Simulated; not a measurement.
# InSbTe3: a closer look at a trial structure, part 2 of 3

The task, for InSbTe3: compute bands, density of states and charges, tighten the relaxation and compute its phonons.

DFT PBE, scalar-relativistic, plane waves, PAW. Earlier steps stand in the parts before.

### Step 3. Tight relaxation for the response runs, on the response runs' mesh and smearing

input.yaml

```yaml
crystal:
  lattice:
    - [4.3254434642, 0.0, 0.0]
    - [-2.1627217321, 3.7459439226, 0.0]
    - [0.0, 0.0, 10.5334405124]
  atoms:
    - { symbol: In, position: [0.6666666667, 0.3333333333, 0.1911385612] }
    - { symbol: Sb, position: [0.3333333333, 0.6666666667, 0.8154086711] }
    - { symbol: Te, position: [0.0, 0.0, 0.0047510533] }
    - { symbol: Te, position: [0.3333333333, 0.6666666667, 0.3335965745] }
    - { symbol: Te, position: [0.6666666667, 0.3333333333, 0.6551051399] }
basis:
  ecutwfc: 420
kpoints:
  mp_grid: { grid: [12, 12, 4] }
hamiltonian:
  xc: pbe
scf:
  occupations: { method: fermi_dirac, width: 0.15 }
output:
  forces: true
  stress: true
  eigenvalues: true
relax:
  adjacent_minimum: "off"
  f_tol: 0.001
  max_steps: 60
  cell: { stress_tol: 0.01 }
```

Started as:

```
$ dft run input.yaml --threads 1 --pin off --max-ram 2560MiB --backend cpu --events-out ev --progress --plain --runs-dir out
```

The program printed:

```text
Warning: RAYON_NUM_THREADS=1 ignored (pool sized by the plan → 1); use --threads N
band count auto-derived: 47 (N_el = 76.0; filled up to band 38; 46 by the electrons, moments and atoms)
Engine: dft, x86_64-unknown-linux-gnu
Pseudopotentials: kind: paw
Pseudopotential: In, paw, valence charge 13, recommended cutoff 420 eV (normal), In.paw
Pseudopotential: Sb, paw, valence charge 15, recommended cutoff 420 eV (normal), Sb.paw
Pseudopotential: Te, paw, valence charge 16, recommended cutoff 420 eV (normal), Te.paw
Functional definition: PBE
  parameter kappa = 0.804
  parameter beta = 0.06672455060314922
  exchange = pbe_x(kappa = kappa, mu = beta*pi^2/3)
  correlation = pbe_c(beta = beta)
Crystal: 5 atoms, lattice volume = 170.672 Å³
Basis set: ecut = 420 eV, 3341 PW (Γ), exchange–correlation on 60×60×144 points (8 copies of the dense FFT grid, shifted against one another)
Bands: 47, of which v1, the nominal top of the filled ones, is band 38 counted from 1 (37 counted from 0)
Symmetry: 6 space group operations
Space group: P3m1 (ITA 156), of the structure as read, at distance tolerance 5.5e-5 Å
k-points: 69 of 576 (time reversal used)
Non-local potential: In, projectors of the file, l = 0: 2, l = 1: 2, l = 2: 2, l = 3: 2
Non-local potential: Sb, projectors of the file, l = 0: 2, l = 1: 2, l = 2: 2, l = 3: 2
Non-local potential: Te, projectors of the file, l = 0: 2, l = 1: 2, l = 2: 2, l = 3: 2
PAW form: soft (Blöchl's): semilocal exchange-correlation on the pseudo side does not see the compensation charge
PAW one-centre angular grid: In, 590 points (default); XC on 64 Gauss nodes
PAW one-centre angular grid: Sb, 590 points (default); XC on 64 Gauss nodes
PAW one-centre angular grid: Te, 590 points (default); XC on 64 Gauss nodes
Initial density: superposition of atomic densities (neutral atoms: chi_scale 0, normalization atom), corrected by the library's trained network
Initial wavefunctions: pseudopotential atomic-orbital guess
Functional: x = pbe(κ = 0.804, μ = 0.2195149727645171), c = pbe(β = 0.06672455060314922)
SCF iter   1: F=—  HF=-33023.197696 eV  |F-HF|=—  |Δ(HF+E_count)|=         —  Δρ=1.76e-3  dr2=4.17e-2  ethr=1.77e-3  ⟨swp⟩=9.2  Hψ=14090  notcnv=0  defer=1
preconditioner: auto → LDOS  [metal: Δε(μ)=0.132 eV  Ē_g=11.219 eV  σ=0.150 eV  W_gap=0.21  n_scr=36 (ndim 8)  ℏωp=17.1 eV  f_vac=0.052  D(μ)=0.89/eV (n_scr^D=2)  β→1.0]
SCF iter   2: F=—  HF=-33023.201561 eV  |F-HF|=—  |Δ(HF+E_count)|=   3.86e-3  Δρ=2.44e-3  dr2=9.16e-2  ethr=5.49e-5  ⟨swp⟩=2.2  Hψ=5442  notcnv=0  defer=2
SCF iter   3: F=—  HF=-33023.190534 eV  |F-HF|=—  |Δ(HF+E_count)|=   1.10e-2  Δρ=4.07e-4  dr2=1.04e-3  ethr=5.49e-5  ⟨swp⟩=2.2  Hψ=4767  notcnv=0  defer=2
SCF iter   4: F=—  HF=-33023.190352 eV  |F-HF|=—  |Δ(HF+E_count)|=   1.82e-4  Δρ=1.12e-4  dr2=6.20e-5  ethr=1.37e-6  ⟨swp⟩=2.1  Hψ=5160  notcnv=0  defer=2
SCF iter   5: F=—  HF=-33023.190336 eV  |F-HF|=—  |Δ(HF+E_count)|=   1.66e-5  Δρ=4.11e-5  dr2=9.57e-6  ethr=8.15e-8  ⟨swp⟩=2.0  Hψ=5896  notcnv=0  defer=2
SCF iter   6: F=—  HF=-33023.190334 eV  |F-HF|=—  |Δ(HF+E_count)|=   1.69e-6  Δρ=9.43e-6  dr2=1.58e-7  ethr=1.26e-8  ⟨swp⟩=2.0  Hψ=5503  notcnv=0  defer=2
SCF iter   7: F=-33023.190334 eV  HF=-33023.190334 eV  |F-HF|=1.08e-9  |Δ(HF+E_count)|=   2.96e-8  Δρ=3.19e-6  dr2=2.39e-8  ethr=1.32e-10  ⟨swp⟩=8.8  Hψ=14485  notcnv=0
SCF 1 converged in 7 iterations: F = -33023.190334 eV  dr2 = 2.39e-8
relax step   1: F+E_penalty+E_count = -33023.19033421 eV  Δ(F+E_penalty+E_count) = +0.000e0 eV  max|allowed force component| = 5.718e-2 eV/Å  Δτ_max = 0.0000 Å  P = +0.012 GPa  Ω = 170.672 Å³  (7 SCF iters, dr2 threshold 1.00e-7 eV, accepted)
Crystal: 5 atoms, lattice volume = 169.386 Å³
Basis set: ecut = 420 eV, 3245 PW (Γ), exchange–correlation on 60×60×144 points (8 copies of the dense FFT grid, shifted against one another)
Initial density: handed on by an earlier stage of this run
Initial wavefunctions: those handed on with the density
iter 1 solved again at ethr=2.40e-6 eV; its pass at ethr=3.10e-3 eV (dr2=1.82e-3 eV) is discarded
SCF iter   1: F=—  HF=-33023.191292 eV  |F-HF|=—  |Δ(HF+E_count)|=         —  Δρ=1.22e-3  dr2=1.91e-3  ethr=2.40e-6  ⟨swp⟩=2.8  Hψ=15515  notcnv=0
preconditioner: auto → LDOS  [metal: Δε(μ)=0.155 eV  Ē_g=11.199 eV  σ=0.150 eV  W_gap=0.25  n_scr=36 (ndim 8)  ℏωp=17.1 eV  f_vac=0.040  D(μ)=0.97/eV (n_scr^D=2)  β→1.0]
SCF iter   2: F=—  HF=-33023.191350 eV  |F-HF|=—  |Δ(HF+E_count)|=   5.76e-5  Δρ=7.04e-4  dr2=1.32e-3  ethr=2.40e-6  ⟨swp⟩=2.0  Hψ=5877  notcnv=0
SCF iter   3: F=—  HF=-33023.190938 eV  |F-HF|=—  |Δ(HF+E_count)|=   4.12e-4  Δρ=1.68e-4  dr2=1.55e-4  ethr=1.73e-6  ⟨swp⟩=2.5  Hψ=5839  notcnv=0
SCF iter   4: F=—  HF=-33023.190905 eV  |F-HF|=—  |Δ(HF+E_count)|=   3.30e-5  Δρ=4.61e-5  dr2=8.10e-6  ethr=2.05e-7  ⟨swp⟩=2.0  Hψ=5039  notcnv=0
SCF iter   5: F=—  HF=-33023.190904 eV  |F-HF|=—  |Δ(HF+E_count)|=   9.30e-7  Δρ=1.10e-5  dr2=2.72e-7  ethr=1.07e-8  ⟨swp⟩=2.0  Hψ=4520  notcnv=0
SCF iter   6: F=-33023.190904 eV  HF=-33023.190904 eV  |F-HF|=1.38e-10  |Δ(HF+E_count)|=   2.08e-8  Δρ=2.88e-6  dr2=1.60e-8  ethr=2.69e-10  ⟨swp⟩=7.1  Hψ=13088  notcnv=0
SCF 2 converged in 6 iterations: F = -33023.190904 eV  dr2 = 1.60e-8
relax step   2: F+E_penalty+E_count = -33023.19090428 eV  Δ(F+E_penalty+E_count) = -5.701e-4 eV  max|allowed force component| = 5.455e-2 eV/Å  Δτ_max = 0.0454 Å  P = -0.067 GPa  Ω = 169.386 Å³  energy of the carried Pulay correction = +2.274e-4 eV  (6 SCF iters, dr2 threshold 2.04e-7 eV, accepted)
Crystal: 5 atoms, lattice volume = 169.693 Å³
Basis set: ecut = 420 eV, 3281 PW (Γ), exchange–correlation on 60×60×144 points (8 copies of the dense FFT grid, shifted against one another)
iter 1 solved again at ethr=5.53e-7 eV; its pass at ethr=3.10e-3 eV (dr2=4.21e-4 eV) is discarded
SCF iter   1: F=—  HF=-33023.191625 eV  |F-HF|=—  |Δ(HF+E_count)|=         —  Δρ=4.61e-4  dr2=4.48e-4  ethr=5.53e-7  ⟨swp⟩=2.9  Hψ=15126  notcnv=0
preconditioner: auto → LDOS  [metal: Δε(μ)=0.149 eV  Ē_g=11.203 eV  σ=0.150 eV  W_gap=0.24  n_scr=36 (ndim 8)  ℏωp=17.1 eV  f_vac=0.043  D(μ)=0.93/eV (n_scr^D=2)  β→1.0]
SCF iter   2: F=—  HF=-33023.191637 eV  |F-HF|=—  |Δ(HF+E_count)|=   1.26e-5  Δρ=2.82e-4  dr2=5.01e-4  ethr=5.53e-7  ⟨swp⟩=2.0  Hψ=5876  notcnv=0
SCF iter   3: F=—  HF=-33023.191553 eV  |F-HF|=—  |Δ(HF+E_count)|=   8.46e-5  Δρ=6.84e-5  dr2=5.03e-5  ethr=5.53e-7  ⟨swp⟩=2.0  Hψ=5180  notcnv=0
SCF iter   4: F=—  HF=-33023.191531 eV  |F-HF|=—  |Δ(HF+E_count)|=   2.18e-5  Δρ=1.95e-5  dr2=7.99e-7  ethr=6.62e-8  ⟨swp⟩=1.8  Hψ=3471  notcnv=0
SCF iter   5: F=-33023.191531 eV  HF=-33023.191531 eV  |F-HF|=3.04e-8  |Δ(HF+E_count)|=   3.89e-8  Δρ=5.21e-6  dr2=6.34e-8  ethr=2.45e-10  ⟨swp⟩=7.7  Hψ=13850  notcnv=0
SCF 3 converged in 5 iterations: F = -33023.191531 eV  dr2 = 6.34e-8
relax step   3: F+E_penalty+E_count = -33023.19153069 eV  Δ(F+E_penalty+E_count) = -6.264e-4 eV  max|allowed force component| = 9.849e-3 eV/Å  Δτ_max = 0.0176 Å  P = -0.005 GPa  Ω = 169.693 Å³  energy of the carried Pulay correction = +1.729e-4 eV  (5 SCF iters, dr2 threshold 1.86e-7 eV, accepted)
[... 10 lines left out ...]
relax step   4: F+E_penalty+E_count = -33023.19163918 eV  Δ(F+E_penalty+E_count) = -1.085e-4 eV  max|allowed force component| = 3.990e-3 eV/Å  Δτ_max = 0.0048 Å  P = -0.004 GPa  Ω = 169.540 Å³  energy of the carried Pulay correction = +2.001e-4 eV  (6 SCF iters, dr2 threshold 6.06e-9 eV, accepted)
[... 11 lines left out ...]
relax step   5: F+E_penalty+E_count = -33023.19168552 eV  Δ(F+E_penalty+E_count) = -4.634e-5 eV  max|allowed force component| = 9.695e-3 eV/Å  Δτ_max = 0.0058 Å  P = -0.034 GPa  Ω = 169.397 Å³  energy of the carried Pulay correction = +2.254e-4 eV  (6 SCF iters, dr2 threshold 1.72e-9 eV, accepted)
[... 9 lines left out ...]
relax step   6: F+E_penalty+E_count = -33023.19174125 eV  Δ(F+E_penalty+E_count) = -5.573e-5 eV  max|allowed force component| = 1.715e-3 eV/Å  Δτ_max = 0.0019 Å  P = -0.002 GPa  Ω = 169.232 Å³  energy of the carried Pulay correction = +2.548e-4 eV  (5 SCF iters, dr2 threshold 5.87e-9 eV, accepted)
[... 9 lines left out ...]
relax step   7: F+E_penalty+E_count = -33023.19174512 eV  Δ(F+E_penalty+E_count) = -3.868e-6 eV  max|allowed force component| = 1.148e-4 eV/Å  Δτ_max = 0.0003 Å  P = +0.000 GPa  Ω = 169.213 Å³  energy of the carried Pulay correction = +2.581e-4 eV  (5 SCF iters, dr2 threshold 1.84e-10 eV, accepted)
Initial wavefunctions: pseudopotential atomic-orbital guess (no wavefunctions were taken with the density)
iter 1 solved again at ethr=6.62e-7 eV; its pass at ethr=3.10e-3 eV (dr2=5.03e-4 eV) is discarded
SCF iter   1: F=—  HF=-33023.191498 eV  |F-HF|=—  |Δ(HF+E_count)|=         —  Δρ=1.04e-5  dr2=3.09e-8  ethr=6.62e-7  ⟨swp⟩=3.0  Hψ=21922  notcnv=0
eigensolver tolerance schedule: the retry pair's looser diagonalisation over-reported the residual by 16258.13 of it (diagonalisation noise at an unbounded share of the residual, at the tolerance the schedule requests for it); recorded, not acted on — ethr = c·dr2/N_el stays at c = 1.0e-1
preconditioner: auto → LDOS  [metal: Δε(μ)=0.160 eV  Ē_g=11.205 eV  σ=0.150 eV  W_gap=0.26  n_scr=36 (ndim 8)  ℏωp=17.1 eV  f_vac=0.041  D(μ)=0.94/eV (n_scr^D=2)  β→1.0]
SCF iter   2: F=—  HF=-33023.191489 eV  |F-HF|=—  |Δ(HF+E_count)|=   9.07e-6  Δρ=4.99e-6  dr2=3.30e-8  ethr=4.07e-11  ⟨swp⟩=3.3  Hψ=7694  notcnv=0
SCF iter   3: F=—  HF=-33023.191489 eV  |F-HF|=—  |Δ(HF+E_count)|=   1.56e-8  Δρ=1.24e-6  dr2=6.65e-9  ethr=4.07e-11  ⟨swp⟩=2.0  Hψ=5870  notcnv=0
SCF iter   4: F=—  HF=-33023.191489 eV  |F-HF|=—  |Δ(HF+E_count)|=  9.17e-10  Δρ=4.26e-7  dr2=1.45e-9  ethr=8.76e-12  ⟨swp⟩=2.0  Hψ=5734  notcnv=0
SCF iter   5: F=—  HF=-33023.191489 eV  |F-HF|=—  |Δ(HF+E_count)|=  2.55e-10  Δρ=1.35e-7  dr2=6.58e-11  ethr=1.91e-12  ⟨swp⟩=3.0  Hψ=6413  notcnv=0
SCF iter   6: F=—  HF=-33023.191489 eV  |F-HF|=—  |Δ(HF+E_count)|=  7.28e-12  Δρ=3.81e-8  dr2=7.27e-12  ethr=1.00e-12  ⟨swp⟩=1.0  Hψ=3243  notcnv=0
SCF iter   7: F=-33023.191489 eV  HF=-33023.191489 eV  |F-HF|=7.28e-12  |Δ(HF+E_count)|=  2.18e-11  Δρ=1.25e-8  dr2=4.56e-13  ethr=1.00e-12  ⟨swp⟩=7.8  Hψ=13464  notcnv=0
SCF 8 converged in 7 iterations: F = -33023.191489 eV  dr2 = 4.56e-13
relax step   8: F+E_penalty+E_count = -33023.19148873 eV  Δ(F+E_penalty+E_count) = +2.564e-4 eV  max|allowed force component| = 1.105e-4 eV/Å  Δτ_max = 0.0000 Å  P = +0.000 GPa  Ω = 169.213 Å³  stress off target by 5.03e-4 GPa  SCF on the basis re-selected at this cell (its energy is not comparable with the rows above)  (7 SCF iters)
basis re-selected at this cell: Δ(F+E_penalty+E_count) = +2.564e-4 eV, ΔP = +0.000 GPa vs the last step (what re-selecting the basis moved, of the pressure what is left beyond the Pulay correction that the steps carried, after the strain that the cell walked since its last selection, with what the two solves' SCF thresholds leave and, on support functions, any second-order correction that the steps lacked; it is no measure of the basis error at this ecutwfc). This SCF's stress stands 5.03e-4 GPa from its target on what of the cell is left free (relax.cell.stress_tol is 1.00e-2 GPa) and its largest allowed force component is 1.11e-4 eV/Å (relax.f_tol is 1.00e-3 eV/Å): within both
SCF converged after 7 iterations
Free energy (F): -33023.191489 eV
Harris-Foulkes:  -33023.191489 eV  (|F-HF|=7.28e-12)
Internal energy: -33023.108276 eV  (E = F + TS)
E sigma→0 (E₀):  -33023.149882 eV
Entropy (-TS):   -0.083213 eV (-16.643 meV/atom)
Fermi energy:    8.064998 eV
--- Per-component energies (eV) ---
  E_band       = -1055.625933
  E_kinetic    = 988.007443
  E_local      = -7230.409805  (includes V_loc(G=0)·N_el)
  E_nonlocal   = -201.891599
  E_hartree    = 3915.243736
  E_xc         = -724.815121
  E_vxc        = -505.445591  (∫ρ·V_xc dr)
  E_paw        = -22716.629971  (= ΣΔE_a)
  E_vpaw       = -1936.373299  (= ΣTr[D̂ρ^β])
  E_aug_tail   = -0.000557  (compensation charges beyond the density's cutoff)
  E_ewald      = -7052.612403
  E_smearing   = -0.083213  (= −TS)
  E_closure    = 0.000000  (closes the sum)
  Σ components = -33023.191489   (vs F -33023.191489, Δ=0.00e0)
--- Forces (eV/Å), atoms counted from 1 ---
  atom   1  In     0.00000000    -0.00000000     0.00000538
  atom   2  Sb    -0.00000000     0.00000000    -0.00011050
  atom   3  Te     0.00000000     0.00000000     0.00003707
  atom   4  Te     0.00000000    -0.00000000     0.00006566
  atom   5  Te     0.00000000    -0.00000000     0.00000244
  max |Σ_I F_I| component: 5.66e-8 eV/Å
--- Stress (GPa, compression-positive) ---
        0.000503       0.000000      -0.000000
       -0.000000       0.000503       0.000000
       -0.000000       0.000000       0.000147
  P = ⅓ Tr σ = 0.0004 GPa (0.004 kbar)
--- Band table (eV; the first three rows and the last of 69) ---
  k-point 0: bands = ["-28.7433", "-28.7433", "-28.7281", "-28.7281", "-28.7227", "-28.5094", "-28.5081", "-28.5081", "-28.4997", "-28.4997", "-28.3118", "-28.3118", "-28.2856", "-28.2856", "-28.2761", "-21.4340", "-21.4340", "-21.4333", "-21.4305", "-21.4305", "-6.5323", "-6.5323", "-6.4995", "-6.4714", "-6.4714", "-4.5515", "-3.4237", "-2.9933", "0.3246", "3.3696", "6.3127", "6.3127", "6.7476", "6.7928", "7.0488", "7.0488", "7.4697", "7.4697", "8.9668", "9.3078", "9.3078", "9.5988", "11.2429", "11.9351", "11.9351", "13.5897", "13.9472"]
  k-point 1: bands = ["-28.7433", "-28.7433", "-28.7281", "-28.7281", "-28.7227", "-28.5094", "-28.5081", "-28.5081", "-28.4997", "-28.4997", "-28.3118", "-28.3118", "-28.2856", "-28.2856", "-28.2761", "-21.4340", "-21.4340", "-21.4333", "-21.4305", "-21.4305", "-6.5323", "-6.5323", "-6.4995", "-6.4714", "-6.4714", "-4.5376", "-3.5308", "-2.8724", "0.2442", "3.5326", "6.1216", "6.3105", "6.3105", "7.0700", "7.0700", "7.4193", "7.4452", "7.4452", "8.7253", "9.3106", "9.3106", "9.7312", "11.3125", "11.9631", "11.9631", "13.4157", "14.0059"]
  k-point 2: bands = ["-28.7433", "-28.7433", "-28.7281", "-28.7281", "-28.7227", "-28.5094", "-28.5081", "-28.5081", "-28.4997", "-28.4997", "-28.3118", "-28.3118", "-28.2856", "-28.2856", "-28.2761", "-21.4340", "-21.4340", "-21.4333", "-21.4305", "-21.4305", "-6.5323", "-6.5323", "-6.4995", "-6.4714", "-6.4714", "-4.5227", "-3.6113", "-2.7779", "0.1659", "3.7140", "5.7995", "6.3083", "6.3083", "7.0940", "7.0940", "7.4179", "7.4179", "7.8024", "8.4389", "9.3133", "9.3133", "9.8277", "11.3888", "11.9922", "11.9922", "13.2260", "14.0703"]
  k-point 68: bands = ["-28.7424", "-28.7423", "-28.7283", "-28.7283", "-28.7219", "-28.5086", "-28.5084", "-28.5084", "-28.4988", "-28.4988", "-28.3110", "-28.3109", "-28.2859", "-28.2858", "-28.2753", "-21.4330", "-21.4323", "-21.4320", "-21.4316", "-21.4310", "-6.6090", "-6.5599", "-6.4701", "-6.4669", "-6.4635", "-2.7098", "-2.5449", "-2.1784", "-1.3902", "2.2697", "3.5376", "4.0426", "4.3583", "5.0168", "5.4504", "5.5297", "6.3287", "7.9507", "9.0630", "10.3652", "10.4550", "10.7430", "12.3827", "13.5801", "13.9671", "14.2402", "14.3229"]
--- Relaxed structure (7 steps of the walk, 7 accepted, 1 SCFs on fresh bases) ---
  F+E_penalty+E_count = -33023.19148873 eV   max|allowed force component| = 1.105e-4 eV/Å   (the final SCF, on the basis selected at the relaxed cell)
  cell:  # Å, volume = 169.2133 Å³
    - [4.323292586792331, 0.0, 3.07872525173975e-33]
    - [-2.1616462933961653, 3.7440812081550985, -1.1169668729086543e-18]
    - [6.640225586745136e-33, -3.140864987079284e-18, 10.453807198671601]
  atoms:
    - { symbol: In, position: [0.6666666666666666, 0.3333333333333332, 0.19302100022934396] }
    - { symbol: Sb, position: [0.3333333333333332, 0.6666666666666664, 0.8140921922973596] }
    - { symbol: Te, position: [-5.1787833488756423e-20, -1.0357566697751294e-19, 0.003755740043951049] }
    - { symbol: Te, position: [0.3333333333333332, 0.6666666666666664, 0.33733457886837104] }
    - { symbol: Te, position: [0.6666666666666666, 0.3333333333333332, 0.651796488560974] }
```

Run time: 12 min. Hardware: 1 thread of Intel Xeon at 2.50GHz (Skylake/Cascade Lake), shared host; peak memory 0.71 GiB.

Relaxation path:

```csv
step,E - E(step 1) (eV/cell),largest force component (eV/Å),pressure (GPa),volume (Å³)
1,0.0000,0.0572,0.01,170.67
2,-0.0006,0.0546,-0.07,169.39
3,-0.0012,0.0098,-0.01,169.69
4,-0.0013,0.0040,0.00,169.54
5,-0.0014,0.0097,-0.03,169.40
6,-0.0014,0.0017,0.00,169.23
7,-0.0014,0.0001,0.00,169.21
8,-0.0012,0.0001,0.00,169.21
```

Step 1 is the start. Step 8 repeats the geometry before it on a plane-wave basis chosen anew for that cell, so its energy need not be comparable with the rows above.

|  | before | after | change |
| --- | --- | --- | --- |
| a (Å) | 4.325 | 4.323 | 0.0 % |
| b (Å) | 4.325 | 4.323 | 0.0 % |
| c (Å) | 10.533 | 10.454 | -0.8 % |
| volume (Å³/atom) | 34.13 | 33.84 | -0.9 % |
| shortest distance (Å) | 2.913 | 2.917 | +0.1 % |
| space group (0.01 Å) | P3m1 | P3m1 | same |

Forces and stress were held to the start's 6 operations: a distortion of lower symmetry was not tested.

(Part 2 of 3 ends here.)
